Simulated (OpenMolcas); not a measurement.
# Au²⁺ among point charges: CASSCF and CASPT2 levels and susceptibility

Aim: the splitting of the states of Au²⁺ in the field of 6 point charges, its lowest levels with spin-orbit coupling and its magnetic susceptibility.

Program: OpenMolcas 26.06. Level of theory: state-averaged CASSCF and CASPT2, spin-orbit coupling by RASSI with atomic mean-field integrals. These are calculated values, not measurements, unless marked.

## (1) What is computed

```
Species                           : Au²⁺ (gold, Z = 79, 77 electrons)
Basis                             : ANO-RCC-VDZP [7s6p4d2f], 59 functions
Scalar Hamiltonian                : DKH2, point nucleus
Inactive shells                   : 1s 2s 2p 3s 3p 3d 4s 4p 4d 4f 5s 5p
Active space                      : 9 electrons in 5 orbitals (5d)
Some configurations of this space : 5d9
Orbitals                          : optimised for each spin and parity, averaged over all roots
```

The outer shells:

5d9
```
5d [↑↓][↑↓][↑↓][↑↓][↑ ]
```

The ion sits among 6 point charges of -1.7 e arranged as an octahedron (Oh), 1.83 Å from the ion.

Each step is its own input file, run in one work folder so that later steps find the files of earlier ones. Labels, J, g values, rates, χT and fits are worked out afterwards by a script from the matrices that RASSI stores. The input lists half of the charges; inversion (Group=XYZ) makes the rest.

## (2) Basis and integrals

The input, a.inp:

```
&GATEWAY
Coord
1

Au 0.0 0.0 0.0
Basis=ANO-RCC-VDZP
Group=XYZ
NoMove
AngMom=0.0 0.0 0.0
AMFI
XField
3 Angstrom 0
1.830000 0.000000 0.000000 -1.700000
0.000000 1.830000 0.000000 -1.700000
0.000000 0.000000 1.830000 -1.700000
&SEWARD
```

On the command line:

```console
> OMP_NUM_THREADS=1 MOLCAS_MEM=1689 MOLCAS_PROJECT=a pymolcas a.inp > a.log
```

The log of the run:

```text
Basis set label: AU.ANO-RCC...7S6P4D2F.

      Electronic valence basis set:
      ------------------
      Associated Effective Charge  79.000000 au
      Associated Actual Charge     79.000000 au
      Nuclear Model: Point charge

      Shell  nPrim  nBasis  Cartesian Spherical Contaminant
         s      24       7        X
         p      21       6        X
         d      15       4                 X
         f      11       2                 X
                  Relativistic Douglas-Kroll-Hess integrals:
                    - DKH order of Hamiltonian: 2
                    - DKH order of Properties : 0
                  Atomic mean-field integrals
```

## (3) CASSCF: doublets of even parity, 5 roots

The input, a.inp:

```
&RASSCF
FileOrb=start.orb
Symmetry=1
Spin=2
nActEl=9 0 0
Inactive=15 19
Ras2=5 0
CIRoot=5 5 1
SDav=5
CIMx=300
Iter=120 100
PrWF=0.3
OrbListing=Nothing
MaxOrb=0
>>> COPY $Project.JobIph JOB001
```

start.orb holds the contracted functions of the basis, ordered by shell, or the orbitals of the step before.

The log of the run, cut to the lines that bear on the results:

```text
[...]
      Number of active orbitals                  5
[...]
      Spin quantum number                      0.5
[...]
      Active orbitals                            5   0
[...]
      Number of CSFs                             5
      Number of root(s) required                 5
[...]
      Convergence after  9 iterations
[...]
      Natural orbitals and occupation numbers for root  1
      sym 1:   2.000000   2.000000   1.000000   2.000000   2.000000
      Natural orbitals and occupation numbers for root  2
      sym 1:   1.000000   2.000000   2.000000   2.000000   2.000000
      Natural orbitals and occupation numbers for root  3
      sym 1:   1.000000   2.000000   2.000000   2.000000   2.000000
::    RASSCF root number  1 Total energy: -18998.64132271
::    RASSCF root number  2 Total energy: -18998.64132271
::    RASSCF root number  3 Total energy: -18998.57529962
::    RASSCF root number  4 Total energy: -18998.57529962
::    RASSCF root number  5 Total energy: -18998.57529962
```

## (4) RASSI: spin-orbit coupling between the states

The input, a.inp:

```
&RASSI
NrOfJobIphs=1 5
1 2 3 4 5
IphNames
JOB001
EJob
SpinOrbit
DIPRint=1.0
SOCoupling=1000.0
Subsets=2
Property=9
'ANGMOM' 1 'ANGMOM' 2 'ANGMOM' 3 'MLTPL  1' 1 'MLTPL  1' 2 'MLTPL  1' 3
'AMFI' 1 'AMFI' 2 'AMFI' 3
SOProperty=3
'ANGMOM' 1 'ANGMOM' 2 'ANGMOM' 3
```

On the command line:

```console
> OMP_NUM_THREADS=1 MOLCAS_MEM=1689 MOLCAS_PROJECT=a pymolcas a.inp > a.log
```

The log of the run, cut to the lines that bear on the results:

```text
SPIN-FREE ENERGIES:
  (Shifted by EMIN (a.u.) =     -18998.6413227089)
 SF State       Relative EMIN(au)   Rel lowest level(eV)    D:o, cm**(-1)      L_eff
     1             0.0000000000        0.0000000000              0.0000         2.0
     2             0.0000000000        0.0000000000              0.0000         2.0
     3             0.0660230850        1.7965796670          14490.3922         2.0
     4             0.0660230850        1.7965796670          14490.3922         2.0
     5             0.0660230850        1.7965796670          14490.3922         2.0
     Dipole printing threshold changed to   1.00000000E+00
Eigenvalues of complex Hamiltonian:
   -----------------------------------
  (Shifted by EMIN (a.u.) =     -18998.6413227089)
 SO State       Relative EMIN(au)   Rel lowest level(eV)    D:o, cm**(-1)     J-value
     1            -0.0100767149        0.0000000000              0.0000         1.7
     2            -0.0100767149        0.0000000000              0.0000         1.9
     3            -0.0100767149        0.0000000000              0.0000         2.0
     4            -0.0100767149        0.0000000000              0.0000         2.0
     5             0.0439586229        1.4703764466          11859.3858         2.0
     6             0.0439586229        1.4703764466          11859.3858         2.0
     7             0.0871320309        2.6451847274          21334.8536         1.3
     8             0.0871320309        2.6451847274          21334.8536         1.3
     9             0.0871320309        2.6451847274          21334.8536         1.2
    10             0.0871320309        2.6451847274          21334.8536         1.2
Weights of the five most important spin-orbit-free states for each spin-orbit state.
[...]
```

These steps: 1.8 s of run time, 1 thread of Arm Neoverse V1, shared host.

States without spin-orbit coupling:

```csv
state,degeneracy,E (cm-1),free-ion L (%)
2E,2,0,D (100)
2T2,3,14490,D (100)
```

With spin-orbit coupling:

```tsv
E (cm-1)	Degeneracy	Label	2S+1	g
0.0	4	Γ8	2	
11859	2	Γ7	2	2.00 2.00 2.00
21335	4	Γ8	2
```

Principal g values are given for doublets only; a zero marks a field direction without first-order Zeeman splitting.

Powder χT (cm³ K/mol): 0.82 at 2 K, 0.82 at 5 K, 0.82 at 10 K, 0.82 at 20 K, 0.82 at 50 K, 0.83 at 100 K, 0.83 at 150 K, 0.83 at 200 K, 0.84 at 250 K, 0.84 at 300 K.

A ligand-field fit to the states below 45000 cm-1 gives 10Dq = 14490 cm-1, the gap between the two states.

## (5) CASPT2: IPEA 0.25, imaginary shift 0.1 (closed shells correlated: 5s 5p)

The input, a.inp:

```
>>> COPY JOB001 $Project.JobIph
&CASPT2
Multistate=5 1 2 3 4 5
NoMult
Frozen=14 16
IPEA=0.25
Imaginary=0.1
MaxIter=60
WThr=0.0 0.3 0.05
PrWF=0.5
NoMix
```

On the command line:

```console
> OMP_NUM_THREADS=1 MOLCAS_MEM=1689 MOLCAS_PROJECT=a pymolcas a.inp > a.log
```

The log of the run:

```text
Orbital specifications:
      -----------------------

      Symmetry species                           1   2
                                                ag  au
      Frozen orbitals                           14  16
      Inactive orbitals                          1   3
      Active orbitals                            5   0
      Secondary orbitals                         7  13
      Deleted orbitals                           0   0
      Number of basis functions                 27  32
Type of calculation                        SS-CASPT2
      Fock operator                              state-specific
      IPEA shift                                 0.25
      Real shift                                 0.00
      Imaginary shift                            0.10
      The input orbitals will be transformed to quasi-canonical
Reference energy:      -18998.6413227089
      E2 (Non-variational):      -0.3141190475
      Shift correction:          -0.0002201373
      E2 (Variational):          -0.3143391848
      Total energy:          -18998.9556618937
      Residual norm:              0.0000004127
      Reference weight:           0.93025
      Contributions to the CASPT2 correlation energy
      Active & Virtual Only:         -0.1978491217
      One Inactive Excited:          -0.0894945427
      Two Inactive Excited:          -0.0267753831
Reference energy:      -18998.6413227089
      E2 (Non-variational):      -0.3142397837
      Shift correction:          -0.0002209654
      E2 (Variational):          -0.3144607491
      Total energy:          -18998.9557834580
      Residual norm:              0.0000005431
      Reference weight:           0.92972
      Contributions to the CASPT2 correlation energy
      Active & Virtual Only:         -0.1979716476
      One Inactive Excited:          -0.0894928494
      Two Inactive Excited:          -0.0267752867
::    CASPT2 Root  1     Total energy: -18998.95566189
::    CASPT2 Root  2     Total energy: -18998.95578346
::    CASPT2 Root  3     Total energy: -18998.88444979
::    CASPT2 Root  4     Total energy: -18998.88444674
::    CASPT2 Root  5     Total energy: -18998.88444979
```

This run: 0.62 s of run time, 1 thread of Arm Neoverse V1, shared host.

SS-CASPT2: lowest energy less the reference's lowest, -0.3144 hartree; reference weights 0.930 to 0.932.

Spin-free states, with their symmetry labels:

```csv
state,degeneracy,E (cm-1),free-ion L (%)
2E,2,0,D (100)
2T2,3,15643,D (100)
```

With spin-orbit coupling:

| E (cm-1) | Degeneracy | Label | 2S+1 | g |
| --- | --- | --- | --- | --- |
| 0 | 4 | Γ8 | 2 |  |
| 12900 | 2 | Γ7 | 2 | 2.00 2.00 2.00 |
| 22260 | 4 | Γ8 | 2 |  |

Powder χT (cm³ K/mol): 0.80 at 2 K, 0.80 at 5 K, 0.80 at 10 K, 0.80 at 20 K, 0.80 at 50 K, 0.81 at 100 K, 0.81 at 150 K, 0.81 at 200 K, 0.82 at 250 K, 0.82 at 300 K.

A ligand-field fit to the states below 45000 cm-1 gives 10Dq = 15643 cm-1, the gap between the two states.

## (6) The methods side by side

A. CASSCF
B. SS-CASPT2, IPEA 0.25, imaginary shift 0.1 (closed shells correlated: 5s 5p)

```csv
method,ground state,first state of that spin (cm-1),first gap with spin-orbit (cm-1),χT at 300 K
A,2E,2T2 14490,11859.4,0.84
B,2E,2T2 15640,12897.9,0.82
```

## (7) Summary of results

| quantity | value |
| --- | --- |
| method | SS-CASPT2, IPEA 0.25, imaginary shift 0.1 (closed shells correlated: 5s 5p) |
| spin-free ground state | 2E, 2-fold in its orbital part |
| first state of the same spin within the active space | 2T2 at 15600 cm⁻¹ |
| lowest level | 4-fold Γ8 |
| next level | 12897.9 cm⁻¹ |
| χT at 300 K | 0.82 cm³ K/mol |
| effective moment at 300 K | 2.56 μB |

Cost by method:

```csv
method,time of its own steps,time with the reference
A. CASSCF,1.8 s,1.8 s
"B. SS-CASPT2, IPEA 0.25, imaginary shift 0.1, +5s 5p",0.62 s,2.4 s
```

Times are of one thread on a shared host.

**Reading.** The spin-free ground state (2E) comes to 100 % from free-ion D terms and keeps the highest spin of the shell. χT at 300 K is 0.82, against 0.38 cm³ K/mol for the spin alone, so orbital moment adds to it. A ligand-field fit to the states below 45000 cm-1 gives 10Dq = 15643 cm-1, the gap between the two states. CASPT2 does not keep the components of a term degenerate, and the means are used. An orbital doublet at a regular site is open to a Jahn-Teller distortion, which this geometry leaves out. The field of point charges can differ much from that of real complexes. Point charges carry no covalency, so the field is a model and not that of real ligands.
